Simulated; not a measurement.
# ZrN: stress in a strained cell

ZrN is deformed so: zz strain of +1 %. What stress and forces result, by LAPW, PAW and all-electron datasets made for the crystal?

Method: DFT PBE, scalar-relativistic.

## Step 1: The system as given

Symmetry: Fm-3m, No. 225, cubic system. Conventional cell: a = 4.568 Å, b = 4.568 Å, c = 4.568 Å, α = 90.00°, β = 90.00°, γ = 90.00°. Around Zr (site symmetry m-3m) lie 6 N at 2.28 Å. Around N (site symmetry m-3m) lie 6 Zr at 2.28 Å.

As a file:

```
CELL_PARAMETERS angstrom
0.00000 2.28423 2.28423
2.28423 0.00000 2.28423
2.28423 2.28423 0.00000
ATOMIC_POSITIONS crystal
Zr 0.00000 0.00000 0.00000
N 0.50000 0.50000 0.50000
```

Atoms are numbered in the order of the input: Zr1, N2.

## Step 2: After the deformation

Space group Fm-3m before, I4/mmm after.

## Step 3: LAPW, all electrons

The input, input.yaml:

```yaml
crystal:
  lattice:
    - [0.0, 2.28423, 2.3070723]
    - [2.28423, 0.0, 2.3070723]
    - [2.28423, 2.28423, 0.0]
  atoms:
    - { symbol: Zr, position: [0.0, 0.0, 0.0] }
    - { symbol: "N", position: [0.5, 0.5, 0.5] }
kpoints:
  mp_grid: { grid: [9, 9, 9] }
  band_path:
    path:
      - [0.0, 0.0, 0.0]
      - [0.0, 0.5, 0.5]
      - [0.25, 0.75, 0.5]
      - [0.0, 0.5, 0.0]
      - [0.0, 0.0, 0.0]
      - [0.5, 0.5, 0.0]
      - [0.3725370062, 0.6274629938, 0.0]
      - [-0.3725370062, 0.3725370062, 0.0]
      - [0.0, 0.0, 0.0]
    npoints: 5
scf:
  occupations: { method: fermi_dirac, width: 0.01 }
hamiltonian:
  xc: pbe
  pseudopotentials: { kind: all_electron, lapw: { basis_error: 0.00025 } }
output:
  forces: true
  stress: true
  eigenvalues: true
```

Launch:

```console
$ dft run input.yaml --threads 1 --pin off --max-ram 3072MiB --backend cpu --events-out ev --progress --plain --runs-dir out
```

The program printed, cut to the lines that bear on the results:

```text
LAPW: plane waves up to 9.297 Å⁻¹, error target 2.5e-4 eV per atom; small_component_spin mean_spin; N in spheres of 1.057 Å, 7 of its electrons in bands, Dirac shells []; Zr in spheres of 1.227 Å, 30 of its electrons in bands, Dirac shells []
[...]
Pseudopotentials: kind: all_electron
Pseudopotential: Zr, LAPW, valence charge 30, Koelling and Harmon's equation, gaussian nucleus
Pseudopotential: N, LAPW, valence charge 7, Koelling and Harmon's equation, gaussian nucleus
Functional definition: PBE
[...]
Crystal: 2 atoms, lattice volume = 24.075 Å³
Basis set: ecut = 329.27794641844577 eV, 331 PW (Γ), exchange–correlation at level 2
Bands: 23, of which v1, the nominal top of the filled ones, is band 19 counted from 1 (18 counted from 0)
Symmetry: 16 space group operations
Space group: I4/mmm (ITA 139), of the structure as read, at distance tolerance 2.9e-5 Å
k-points: 75 of 729
[...]
SCF iter   1: F=—  HF=-99422.734854 eV  |F-HF|=—  |Δ(HF+E_count)|=         —  Δρ=1.17e-1  dr2=4.36e0  ethr=1.18e-2  ⟨swp⟩=2.0  Hψ=11545  notcnv=0
[...]
the basis was enlarged: its passes take 272.4 KiB over the memory plan, 1 of 1 planned eigensolver slots
[...]
SCF iter   8: F=-99420.720120 eV  HF=-99420.720120 eV  |F-HF|=1.14e-8  |Δ(HF+E_count)|=   4.24e-7  Δρ=4.28e-6  dr2=3.34e-9  ethr=2.89e-9  ⟨swp⟩=2.1  Hψ=5194  notcnv=0
[...]
NSCF: frozen V_eff on 41 k-points
SCF converged after 8 iterations
Free energy (F): -99420.720120 eV
[...]
E sigma→0 (E₀):  -99420.719893 eV
Entropy (-TS):   -0.000455 eV (-0.227 meV/atom)
Fermi energy:    19.428474 eV
[...]
--- Forces (eV/Å), atoms counted from 1 ---
  atom   1  Zr     0.00000000     0.00000000     0.00000000
  atom   2  N      0.00000000     0.00000000     0.00000000
[...]
--- Stress (GPa, compression-positive) ---
        2.849004       0.000000       0.000000
        0.000000       2.849004       0.000000
        0.000000       0.000000       0.036712
  P = ⅓ Tr σ = 1.9116 GPa (19.116 kbar)
--- Band table (eV; the first three rows and the last of 75) ---
  k-point 0: bands = ["-379.9148", "-357.9241", "-292.7973", "-292.7950", "-292.7950", "-149.9585", "-149.9558", "-149.9546", "-149.9546", "-149.9532", "-30.1327", "-7.7578", "-7.7538", "-7.7538", "3.1646", "16.7568", "16.8050", "16.8050", "18.9816", "19.0841", "19.0841", "20.9505", "21.0948"]
[...]
```

It took 18 s on 1 thread of Arm Neoverse V1, shared host; peak memory 0.39 GiB.

In short: pressure 1.91 GPa; no gap.

## Step 4: Frozen-core PAW

The input, input.yaml:

```yaml
crystal:
  lattice:
    - [0.0, 2.28423, 2.3070723]
    - [2.28423, 0.0, 2.3070723]
    - [2.28423, 2.28423, 0.0]
  atoms:
    - { symbol: Zr, position: [0.0, 0.0, 0.0] }
    - { symbol: "N", position: [0.5, 0.5, 0.5] }
kpoints:
  mp_grid: { grid: [9, 9, 9] }
scf:
  occupations: { method: fermi_dirac, width: 0.01 }
hamiltonian:
  xc: pbe
  pseudopotentials: { kind: paw }
output:
  forces: true
  stress: true
  eigenvalues: true
  efg: { contact_densities: true }
  write_density: true
  write_potential: true
  elf: true
  volumetric_format: npy
```

Launch:

```console
$ dft run input.yaml --threads 1 --pin off --max-ram 3072MiB --backend cpu --events-out ev --progress --plain --runs-dir out
```

The program printed, cut to the lines that bear on the results:

```text
Zr: output.efg is read without spin–orbit coupling, which moves field gradients at and beside such atoms by some per cent and up to a factor of two; PAW files take it under magnetization.noncollinear and magnetization.spin_orbit
[...]
Pseudopotentials: kind: paw
Pseudopotential: Zr, paw, valence charge 12, recommended cutoff 420 eV (normal)
Pseudopotential: N, paw, valence charge 5, recommended cutoff 420 eV (normal)
Functional definition: PBE
[...]
Crystal: 2 atoms, lattice volume = 24.075 Å³
Basis set: ecut = 420 eV, 475 PW (Γ), exchange–correlation on 48×48×48 points (8 copies of the dense FFT grid, shifted against one another)
Bands: 13, of which v1, the nominal top of the filled ones, is band 9 counted from 1 (8 counted from 0)
Symmetry: 16 space group operations
Space group: I4/mmm (ITA 139), of the structure as read, at distance tolerance 2.9e-5 Å
k-points: 75 of 729
[...]
Fermi energy:    17.676221 eV
[...]
--- Forces (eV/Å), atoms counted from 1 ---
  atom   1  Zr    -0.00000000    -0.00000000     0.00000000
  atom   2  N      0.00000000     0.00000000     0.00000000
[...]
--- Stress (GPa, compression-positive) ---
        2.803867       0.000000       0.000000
        0.000000       2.803867      -0.000000
        0.000000       0.000000      -0.011902
  P = ⅓ Tr σ = 1.8653 GPa (18.653 kbar)
--- PAW observables at the nuclei: V_zz in 10²¹ V/m², potentials from the cell's mean, atoms counted from 1 ---
  atom   1  Zr V_zz =    +1.685043   η = 0.0000   by run symmetry: allowed
            electrostatic potential = -5931.356839 V   contact ρ = 490515.247284 e/Å³
  atom   2  N  V_zz =    +0.388483   η = 0.0000   by run symmetry: allowed
            electrostatic potential = -523.876113 V   contact ρ = 1414.926949 e/Å³
--- Band table (eV; the first three rows and the last of 75) ---
  k-point 0: bands = ["-31.8867", "-9.5110", "-9.5070", "-9.5070", "1.4095", "15.0046", "15.0525", "15.0525", "17.2300", "17.3325", "17.3325", "19.2002", "19.3448"]
[...]
```

Wall time 3.3 s (1 thread of Arm Neoverse V1, shared host); peak memory 0.35 GiB.

This run gives: pressure 1.87 GPa; no gap; Vzz Zr1 1.69 (η = 0.00), N2 0.39 (η = 0.00) (10²¹ V/m²).

The fields are shown in the conventional cell of this run's space group, carried over from its grid by interpolation.

Density in a lattice plane of the grid's cell (edges 3.23 and 4.61 Å, at 0.000 of the third edge), which holds Zr and N.

Ten even steps from ' ' (0.12 e/Å³) to '@' (4.14 e/Å³):
```
%%@@@@**::              ::**@@@@
@@%%##==..              ..==##%%
++==--..                  ..--==
......                      ....
                                
....                          ..
::::....                  ....::
++++--..                  ..--++
%%##++--..              ..--++##
%%%%**--..              ..--**%%
%%##++--..              ..--++##
++++--..                  ..--++
::::....                  ....::
....                          ..
                                
......                      ....
++==--..                  ..--==
@@%%##==..              ..==##%%
%%@@@@**::              ::**@@@@
**%%@@##--..          ..--##@@%%
```
Columns run along the first of these edges and rows up along the second, over one cell in 16 and 20 even steps from the bottom left corner. Atoms in the plane (fractional): Zr at (0.00, 0.00), N at (0.00, 0.50).

ELF in the same plane.

Ten even steps from '0' (0.00) to '9' (0.81):
```
3599731111137995
8999521111125999
9886311121113688
4432111222111234
1111112222211111
6655432222234556
9998753222357899
8899863212368998
3589974212479985
0279974212479972
3589974212479985
8899863212368998
9998753222357899
6655432222234556
1111112222211111
4432111222111234
9886311121113688
8999521111125999
3599731111137995
0289831111138982
```
Columns run along the first of these edges and rows up along the second, over one cell in 16 and 20 even steps from the bottom left corner. Atoms in the plane (fractional): Zr at (0.00, 0.00), N at (0.00, 0.50).

Both are smooth fields of the valence electrons: close to the nuclei they are not physical.

Maxima of ELF outside the ion cores: 0.82 in the shell around N, 0.6 Å from N.

## Step 5: All-electron PAW on datasets made for the crystal

input.yaml: that of step 4 with these lines changed.

```diff
@@ -14,3 +14,3 @@
   xc: pbe
-  pseudopotentials: { kind: paw }
+  pseudopotentials: { kind: all_electron, datasets: crystal }
 output:
@@ -20,5 +20 @@
   efg: { contact_densities: true }
-  write_density: true
-  write_potential: true
-  elf: true
-  volumetric_format: npy
```

Launch:

```console
$ dft run input.yaml --threads 1 --pin off --max-ram 3072MiB --backend cpu --events-out ev --progress --plain --runs-dir out
```

The program printed, cut to the lines that bear on the results:

```text
[...]
band count auto-derived: 15 (N_el = 17.0; filled up to band 9; 13 by the electrons, moments and atoms)
Zr: output.efg is read without spin–orbit coupling, which moves field gradients at and beside such atoms by some per cent and up to a factor of two; PAW files take it under magnetization.noncollinear and magnetization.spin_orbit
[...]
Pseudopotentials: kind: all_electron
Pseudopotential: Zr, paw, valence charge 12, recommended cutoff 320 eV (normal), Koelling and Harmon's equation, gaussian nucleus
Pseudopotential: N, paw, valence charge 5, recommended cutoff 320 eV (normal), Koelling and Harmon's equation, gaussian nucleus
Functional definition: PBE
[...]
Crystal: 2 atoms, lattice volume = 24.075 Å³
Basis set: ecut = 320 eV, 331 PW (Γ), exchange–correlation on 40×40×40 points (8 copies of the dense FFT grid, shifted against one another)
[...]
--- Forces (eV/Å), atoms counted from 1 ---
  atom   1  Zr    -0.00000000     0.00000000     0.00000000
  atom   2  N      0.00000000     0.00000000    -0.00000000
[...]
--- Stress (GPa, compression-positive) ---
        2.850420       0.000000       0.000000
        0.000000       2.850420       0.000000
        0.000000       0.000000       0.038949
  P = ⅓ Tr σ = 1.9133 GPa (19.133 kbar)
--- PAW observables at the nuclei: V_zz in 10²¹ V/m², potentials from the cell's mean, atoms counted from 1 ---
  atom   1  Zr V_zz =    +1.683650   η = 0.0000   by run symmetry: allowed
            electrostatic potential = -5931.322225 V   contact ρ = 490582.120873 e/Å³
  atom   2  N  V_zz =    +0.386387   η = 0.0000   by run symmetry: allowed
            electrostatic potential = -523.926741 V   contact ρ = 1415.189347 e/Å³
--- Band table (eV; the first three rows and the last of 75) ---
  k-point 0: bands = ["-30.1327", "-7.7578", "-7.7538", "-7.7538", "3.1646", "16.7569", "16.8050", "16.8050", "18.9815", "19.0841", "19.0841", "20.9505", "21.0947"]
[...]
```

It took 7.8 s on 1 thread of Arm Neoverse V1, shared host; peak memory 0.41 GiB.

This run gives: pressure 1.91 GPa; Vzz Zr1 1.68 (η = 0.00), N2 0.39 (η = 0.00) (10²¹ V/m²).

## Step 6: Stress and forces compared

Stress (GPa, compression positive):

| method | xx | yy | zz | yz | xz | xy |
| --- | --- | --- | --- | --- | --- | --- |
| LAPW | 2.85 | 2.85 | 0.04 | 0.00 | 0.00 | 0.00 |
| PAW | 2.80 | 2.80 | -0.01 | 0.00 | 0.00 | 0.00 |
| crystal datasets | 2.85 | 2.85 | 0.04 | 0.00 | 0.00 | 0.00 |

| method | pressure (GPa) | Vzz Zr1 (10²¹ V/m²) | Vzz N2 (10²¹ V/m²) | SCF cycles, all passes |
| --- | --- | --- | --- | --- |
| LAPW | 1.91 | – | – | 8 |
| PAW | 1.87 | 1.69 | 0.39 | 6 |
| crystal datasets | 1.91 | 1.68 | 0.39 | 8 |

## Step 7: Outcome

| quantity | value |
| --- | --- |
| pressure | LAPW 1.91, PAW 1.87, crystal datasets 1.91 GPa |
| largest shear or deviatoric stress (LAPW) | 1.87 GPa |

In words: The largest part of the stress beyond the pressure is 1.87 GPa in size, in the zz component; the atoms are carried along and not relaxed. No run of the undeformed cell stands beside it, so the pressure holds what the given cell had before the change. PAW: stress within 0.05 GPa of LAPW. Crystal datasets: stress within 0.01 GPa of LAPW. 
